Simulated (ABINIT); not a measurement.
# Si (P-1) in ABINIT: notebook

One crystal, Si, is run at these levels: LDA-PZ, LDA; tasks: single point.

Program: ABINIT 10.8.3 (patched build). These are calculated values, not measurements. Logs are shortened: lines on timing, memory, paths and dates and some standing lists are left out, and cuts for length are marked. The log counts tension as positive stress, the text compression.

### Step 1. The cell of the first run

The typed cell holds 2 atoms: a = 2.399 Å, b = 2.549 Å, c = 4.414 Å, α = 90.00°, β = 90.00°, γ = 90.00°.

This isn't the form of Si at room conditions, which is diamond.

### Step 2. Single point, LDA-PZ (cell squeezed)

Input file run.abi:

```
pp_dirpath "./"
pseudos "Si.LDA_PW-JTH.xml"

acell 2.3987487212 2.5487106556 4.4144963588 Angstrom
rprim
     0.0000000000     0.0000000000     1.0000000000
     1.0000000000     0.0000000000     0.0000000000
     0.0000000000     1.0000000000     0.0000000000
ntypat 1
znucl 14
natom 2
typat 1 1
xred
     0.8650043700     0.0204068500     0.9092805900
     0.1349956300     0.4795931500     0.5907194100
chkprim 0
chksymtnons 0
tolsym 1.0e-6

ecut 408.170794 eV
pawecutdg 30.0

kptopt 1
ngkpt 8 8 4
nshiftk 1
shiftk 0.0 0.0 0.0

ixc 2

nband 8
occopt 3
tsmear 0.05 eV

nstep 100
tolvrs 1.0e-9

iomode 3
prtwf 0
prtden 0
prteig 0
prtebands 0
```

Potentials or basis: JTH PAW LDA v2.0.

Run with:

```sh
abinit run.abi > log 2>&1
```

run.abo:

```text
.Version 10.8.3 of ABINIT
 Symmetries : space group P-1 (#  2); Bravais aP (primitive triclinic)
================================================================================
 Values of the parameters that define the memory need of the present run
     intxc =       0    ionmov =       0      iscf =      17    lmnmax =       8
     lnmax =       4     mgfft =      30  mpssoang =       2    mqgrid =    3001
     natom =       2  nloc_mem =       2    nspden =       1   nspinor =       1
    nsppol =       1      nsym =       2    n1xccc =       1    ntypat =       1
    occopt =       3   xclevel =       1
       mpw =         518          nfft =        8640          nkpt =         132
 PAW method is used; the additional fine FFT grid is defined by:
   mgfftf=        45    nfftf =     25920
================================================================================
================================================================================

--------------------------------------------------------------------------------
------------- Echo of variables that govern the present computation ------------
--------------------------------------------------------------------------------
 -outvars: echo values of preprocessed input variables --------
            acell      4.5329781279E+00  4.8163651133E+00  8.3421891019E+00 Bohr
              amu      2.80855000E+01
          chkprim           0
      chksymtnons           0
             ecut      1.50000000E+01 Hartree
                       outvar_i_n : Printing only first  50 k-points.
              ixc           2
                       outvar_i_n : Printing only first  50 k-points.
         kptrlatt        8    0    0      0    8    0      0    0    4
          kptrlen      3.33687564E+01
            natom           2
            nband           8
            ngfft          16      18      30
          ngfftdg          24      24      45
             nkpt         132
            nstep         100
             nsym           2
           ntypat           1
                       prtocc : prtvol=0, do not print more k-points.
           occopt           3
        pawecutdg      3.00000000E+01 Hartree
           prtden           0
        prtebands           0
           prteig           0
            prtwf           0
            rprim      0.0000000000E+00  0.0000000000E+00  1.0000000000E+00
                       1.0000000000E+00  0.0000000000E+00  0.0000000000E+00
                       0.0000000000E+00  1.0000000000E+00  0.0000000000E+00
          spgroup           2
           tolsym      1.00000000E-06
           tolvrs      1.00000000E-09
           tsmear      1.83746611E-03 Hartree
            typat      1  1
           useylm           1
                       outvars : Printing only first  50 k-points.
           xangst      5.2011156042E-02  4.0140158537E+00  2.0749281264E+00
                       1.2223441718E+00  2.6077286845E+00  3.2382059483E-01
            xcart      9.8286840412E-02  7.5853906285E+00  3.9210458898E+00
                       2.3098957162E+00  4.9278930244E+00  6.1193223816E-01
             xred      8.6500437000E-01  2.0406850000E-02  9.0928059000E-01
                       1.3499563000E-01  4.7959315000E-01  5.9071941000E-01
            znucl       14.00000

================================================================================

 chkinp: Checking input parameters for consistency.

================================================================================
== DATASET  1 ==================================================================

--- !DatasetInfo
iteration_state: {dtset: 1, }
dimensions: {natom: 2, nkpt: 132, mband: 8, nsppol: 1, nspinor: 1, nspden: 1, mpw: 518, }
cutoff_energies: {ecut:  15.0, pawecutdg:  30.0, }
electrons: {nelect:   8.00000000E+00, charge:   0.00000000E+00, occopt:   3.00000000E+00, tsmear:   1.83746611E-03, }
meta: {optdriver: 0, ionmov: 0, optcell: 0, iscf: 17, paral_kgb: 0, }
...

 Exchange-correlation functional for the present dataset will be:
  LDA: Perdew-Zunger-Ceperley-Alder - ixc=2
  J.P.Perdew and A.Zunger, PRB 23, 5048 (1981)

 Real(R)+Recip(G) space primitive vectors, cartesian coordinates (Bohr,Bohr^-1):
 R(1)=  0.0000000  0.0000000  4.5329781  G(1)=  0.0000000  0.0000000  0.2206055
 R(2)=  4.8163651  0.0000000  0.0000000  G(2)=  0.2076255  0.0000000  0.0000000
 R(3)=  0.0000000  8.3421891  0.0000000  G(3)=  0.0000000  0.1198726  0.0000000
 Unit cell volume ucvol=  1.8213066E+02 bohr^3
 Angles (23,13,12)=  9.00000000E+01  9.00000000E+01  9.00000000E+01 degrees

 Coarse grid specifications (used for wave-functions):

 getcut: wavevector=  0.0000  0.0000  0.0000  ngfft=  16  18  30
         ecut(hartree)=     15.000   => boxcut(ratio)=   2.02454

 Fine grid specifications (used for densities):

 getcut: wavevector=  0.0000  0.0000  0.0000  ngfft=  24  24  45
         ecut(hartree)=     30.000   => boxcut(ratio)=   2.02100

--- Pseudopotential description ------------------------------------------------
- pspini: atom type   1  psp file is ./Si.LDA_PW-JTH.xml
 Pseudopotential format is: paw10
 basis_size (lnmax)=  4 (lmn_size=  8), orbitals=   0   0   1   1
 Spheres core radius: rc_sph= 1.90944987
 Shapefunction is BESSEL type: shapef(r,l)=aa(1,l)*jl(q(1,l)*r)+aa(2,l)*jl(q(2,l)*r)
 Radius for shape functions =  1.60149249
 Compensation charge density is not taken into account in XC energy/potential

   6.27238373E+01                                ecore*ucvol(ha*bohr**3)
--------------------------------------------------------------------------------

================================================================================

--- !BeginCycle
iteration_state: {dtset: 1, }
solver: {iscf: 17, nstep: 100, nline: 4, wfoptalg: 10, }
tolerances: {tolvrs: 1.00E-09, }
...

     iter   Etot(hartree)      deltaE(h)  residm     nres2
 ETOT  1  -7.9170802374323    -7.917E+00 3.348E-01 2.704E+00
 ETOT  2  -7.9204720338178    -3.392E-03 3.060E-02 1.205E-01
 ETOT  3  -7.9196100582848     8.620E-04 6.851E-03 1.122E-02
 ETOT  4  -7.9196220761707    -1.202E-05 2.752E-03 5.288E-04
 ETOT  5  -7.9196290363639    -6.960E-06 5.218E-04 3.076E-05
 ETOT  6  -7.9196300244585    -9.881E-07 2.836E-04 1.126E-06
 ETOT  7  -7.9196301145239    -9.007E-08 1.500E-04 1.887E-07
 ETOT  8  -7.9196301197548    -5.231E-09 1.248E-04 8.904E-09
 ETOT  9  -7.9196301205140    -7.591E-10 6.136E-05 5.848E-10

 At SCF step    9       nres2   =  5.85E-10 < tolvrs=  1.00E-09 =>converged.

 Cartesian components of stress tensor (hartree/bohr^3)
  sigma(1 1)= -2.34338238E-03  sigma(3 2)=  8.24540939E-04
  sigma(2 2)= -2.22461740E-03  sigma(3 1)= -2.08207348E-04
  sigma(3 3)= -1.20330160E-03  sigma(2 1)=  5.10830378E-04

--- !ResultsGS
iteration_state: {dtset: 1, }
comment   : Summary of ground state results
lattice_vectors:
- [  0.0000000,   0.0000000,   4.5329781, ]
- [  4.8163651,   0.0000000,   0.0000000, ]
- [  0.0000000,   8.3421891,   0.0000000, ]
lattice_lengths: [   4.53298,    4.81637,    8.34219, ]
lattice_angles: [ 90.000,  90.000,  90.000, ] # degrees, (23, 13, 12)
lattice_volume:   1.8213066E+02
convergence: {deltae: -7.591E-10, res2:  5.848E-10, residm:  6.136E-05, diffor: null, }
etotal    :  -7.91963012E+00
entropy   :   0.00000000E+00
fermie    :   3.63359388E-01
cartesian_stress_tensor: # hartree/bohr^3
- [ -2.34338238E-03,   5.10830378E-04,  -2.08207348E-04, ]
- [  5.10830378E-04,  -2.22461740E-03,   8.24540939E-04, ]
- [ -2.08207348E-04,   8.24540939E-04,  -1.20330160E-03, ]
pressure_GPa:   5.6599E+01
xred      :
- [  8.6500E-01,   2.0407E-02,   9.0928E-01, Si]
- [  1.3500E-01,   4.7959E-01,   5.9072E-01, Si]
cartesian_forces: # hartree/bohr
- [ -3.48056933E-02,   1.76182827E-01,  -5.33163330E-02, ]
- [  3.48056933E-02,  -1.76182827E-01,   5.33163330E-02, ]
force_length_stats: {min:   1.87335144E-01, max:   1.87335144E-01, mean:   1.87335144E-01, }
...

 Integrated electronic density in atomic spheres:
 ------------------------------------------------
 Atom  Sphere_radius  Integrated_density
    1        1.90945          1.81531522
    2        1.90945          1.80565420

================================================================================

 ----iterations are completed or convergence reached----

 Mean square residual over all n,k,spin=   24.567E-08; max=  61.358E-06
 reduced coordinates (array xred) for    2 atoms
       0.865004370000      0.020406850000      0.909280590000
       0.134995630000      0.479593150000      0.590719410000
 rms dE/dt=  8.6539E-01; max dE/dt=  1.4698E+00; dE/dt below (all hartree)
    1       0.241681771229      0.167636926741     -1.469750461667
    2      -0.241681771229     -0.167636926741      1.469750461667

 cartesian coordinates (angstrom) at end:
    1      0.05201115604223     4.01401585368252     2.07492812636991
    2      1.22234417175777     2.60772868451748     0.32382059483009

 cartesian forces (hartree/bohr) at end:
    1     -0.03480569325592     0.17618282727771    -0.05331633297314
    2      0.03480569325592    -0.17618282727771     0.05331633297314
 frms,max,avg= 1.0815800E-01 1.7618283E-01   0.000E+00  0.000E+00  0.000E+00 h/b

 cartesian forces (eV/Angstrom) at end:
    1     -1.78978070837975     9.05968523858807    -2.74163607359427
    2      1.78978070837975    -9.05968523858807     2.74163607359427
 frms,max,avg= 5.5617078E+00 9.0596852E+00   0.000E+00  0.000E+00  0.000E+00 e/A
 length scales=  4.532978127940  4.816365113267  8.342189101949 bohr
              =  2.398748721200  2.548710655600  4.414496358800 angstroms
 Fermi (or HOMO) energy (hartree) =   0.36336   Average Vxc (hartree)=  -0.41802
 Eigenvalues (hartree) for nkpt= 132  k points:
 kpt#   1, nband=  8, wtk=  0.00391, kpt=  0.0000  0.0000  0.0000 (reduced coord)
  -0.24586    0.07765    0.15714    0.46947    0.52030    0.58909    0.65494    0.78932
      occupation numbers for kpt#   1
   2.00000    2.00000    2.00000    0.00000    0.00000    0.00000    0.00000    0.00000
 prteigrs : prtvol=0 or 1, do not print more k-points.

--- !EnergyTerms
iteration_state     : {dtset: 1, }
comment             : Components of total free energy in Hartree
kinetic             :  3.57641720058988E+00
hartree             :  8.11332809938966E-01
xc                  : -5.02048102598443E+00
Ewald energy        : -9.11045436590210E+00
psp_core            :  3.44389232098108E-01
local_psp           : -2.35920499750933E+00
PAW spherical_terms :  3.83855757053045E+00
internal            : -7.91944357623845E+00
'-kT*entropy'       : -1.84303915467079E-04
total_energy        : -7.91962788015392E+00
total_energy_eV     : -2.15504053171308E+02
...

--- !EnergyTermsDC
iteration_state     : {dtset: 1, }
comment             : '"Double-counting" decomposition of free energy'
band_energy         :  9.94347070508277E-01
Ewald energy        : -9.11045436590210E+00
psp_core            :  3.44389232098108E-01
xc_dc               : -2.06780115918732E+00
PAW spherical_terms :  1.92007340588454E+00
internal            : -7.91944581659850E+00
'-kT*entropy'       : -1.84303915467079E-04
total_energy_dc     : -7.91963012051396E+00
total_energy_dc_eV  : -2.15504114134610E+02
...

--- !EnergyTermsWithPAWCore
iteration_state     : {dtset: 1, }
comment             : 'Components of total free energy, including PAW core contributions'
Total energy        : -5.77955046019275E+02
Total energy DC     : -5.77955048259635E+02
Total energy (eV)   : -1.57269579900442E+04
Total energy DC (eV): -1.57269580510075E+04
...

 Cartesian components of stress tensor (hartree/bohr^3)
  sigma(1 1)= -2.34338238E-03  sigma(3 2)=  8.24540939E-04
  sigma(2 2)= -2.22461740E-03  sigma(3 1)= -2.08207348E-04
  sigma(3 3)= -1.20330160E-03  sigma(2 1)=  5.10830378E-04

-Cartesian components of stress tensor (GPa)         [Pressure=  5.6599E+01 GPa]
- sigma(1 1)= -6.89446900E+01  sigma(3 2)=  2.42588320E+01
- sigma(2 2)= -6.54505036E+01  sigma(3 1)= -6.12567166E+00
- sigma(3 3)= -3.54023554E+01  sigma(2 1)=  1.50291486E+01

== END DATASET(S) ==============================================================
================================================================================

 -outvars: echo values of variables after computation  --------
            acell      4.5329781279E+00  4.8163651133E+00  8.3421891019E+00 Bohr
           etotal     -7.9196301205E+00
            fcart     -3.4805693256E-02  1.7618282728E-01 -5.3316332973E-02
                       3.4805693256E-02 -1.7618282728E-01  5.3316332973E-02
            rprim      0.0000000000E+00  0.0000000000E+00  1.0000000000E+00
                       1.0000000000E+00  0.0000000000E+00  0.0000000000E+00
                       0.0000000000E+00  1.0000000000E+00  0.0000000000E+00
           strten     -2.3433823810E-03 -2.2246174020E-03 -1.2033016030E-03
                       8.2454093882E-04 -2.0820734780E-04  5.1083037839E-04
           xangst      5.2011156042E-02  4.0140158537E+00  2.0749281264E+00
                       1.2223441718E+00  2.6077286845E+00  3.2382059483E-01
             xred      8.6500437000E-01  2.0406850000E-02  9.0928059000E-01
                       1.3499563000E-01  4.7959315000E-01  5.9071941000E-01
 Calculation completed.
```

Run time: 10 s. Hardware: 1 thread of Arm Neoverse V1, shared host; peak memory 0.07 GiB.

Results:

```
Free energy            : -215.5041 eV
Pressure               : 56.6 GPa
Largest force          : 9.633 eV/Å
Band gap on the k mesh : none (metal or under the smearing width)
```

Forces in eV/Å, atoms in the order of the input:
```
Si  -1.790  9.060 -2.742
Si   1.790 -9.060  2.742
```

Stress tensor (GPa, compression positive):
```
 68.94 -15.03   6.13
-15.03  65.45 -24.26
  6.13 -24.26  35.40
```

Caveat: the atomic spheres overlap.

### Step 3. Single point, LDA (cell strained at random)

Input file run.abi:

```
# Pseudopotentials
pp_dirpath "./"
pseudos "Si.upf"

# Structure
acell 2.4325132362 2.6109886978 4.6306302376 Angstrom
rprim
    -0.0355537634    -0.0034297861     0.9993618796
     0.9993785121    -0.0019938807    -0.0351939478
    -0.0019472511     0.9999926063    -0.0033159633
ntypat 1
znucl 14
natom 2
typat 1 1
xred
     0.8650043700     0.0204068500     0.9092805900
     0.1349956300     0.4795931500     0.5907194100
chkprim 0
chksymtnons 0
tolsym 1.0e-6

# Plane-wave basis
ecut 16.0

# k points
kptopt 1
ngkpt 8 8 4
nshiftk 1
shiftk 0.0 0.0 0.0

# Exchange and correlation
ixc 7

# Bands and occupations
nband 8
occopt 3
tsmear 0.05 eV

# SCF cycle
nstep 100
tolvrs 1.0e-10

# Output
iomode 3
prtwf 0
prteig 0
prtebands 0
prtden 1
prtvha 1
prtvclmb 1
prtpot 1
prtelf 1
```

Potentials or basis: PseudoDojo NC SR LDA v0.4 stringent.

Run with:

```sh
abinit run.abi > log 2>&1
```

Wall time 13 s (1 thread of Arm Neoverse V1, shared host); peak memory 0.06 GiB.

The run converged. Its results:

```
Free energy                                           : -229.3671 eV
Pressure                                              : 36.6 GPa
Largest force                                         : 7.165 eV/Å
Band gap on the k mesh                                : none (metal or under the smearing width)
Valence electrons inside the program's atomic spheres : Si 1.99 (radii [1.0584] Å)
```

Forces on the atoms (eV/Å):
```
Si  -1.777  6.719 -1.742
Si   1.777 -6.719  1.742
```

Stress tensor (GPa, compression positive):
```
 42.67 -14.64  14.27
-14.64  47.45 -16.02
 14.27 -16.02  19.63
```

Levels at points of the mesh, in eV from the Fermi level:
```tsv
k point	band 2	band 3	band 4	band 5	band 6	band 7
(0.00, 0.00, 0.00)	-7.75	-5.22	2.81	4.47	6.34	7.76
(0.50, 0.00, 0.00)	-9.12	-2.21	-1.92	-0.12	2.10	6.30
(0.00, 0.50, 0.00)	-10.47	-3.03	-2.96	0.15	0.61	10.11
(0.50, 0.50, 0.00)	-5.97	-3.89	-3.21	1.52	2.59	3.00
(0.00, 0.00, 0.50)	-9.83	-0.40	2.90	2.95	4.71	6.75
(0.50, 0.00, 0.50)	-8.89	-4.34	-3.42	4.15	6.44	6.49
(0.00, 0.50, 0.50)	-10.25	-4.86	-4.58	4.45	5.11	7.82
(0.50, 0.50, 0.50)	-5.81	-3.69	-3.00	0.02	0.62	2.09
```
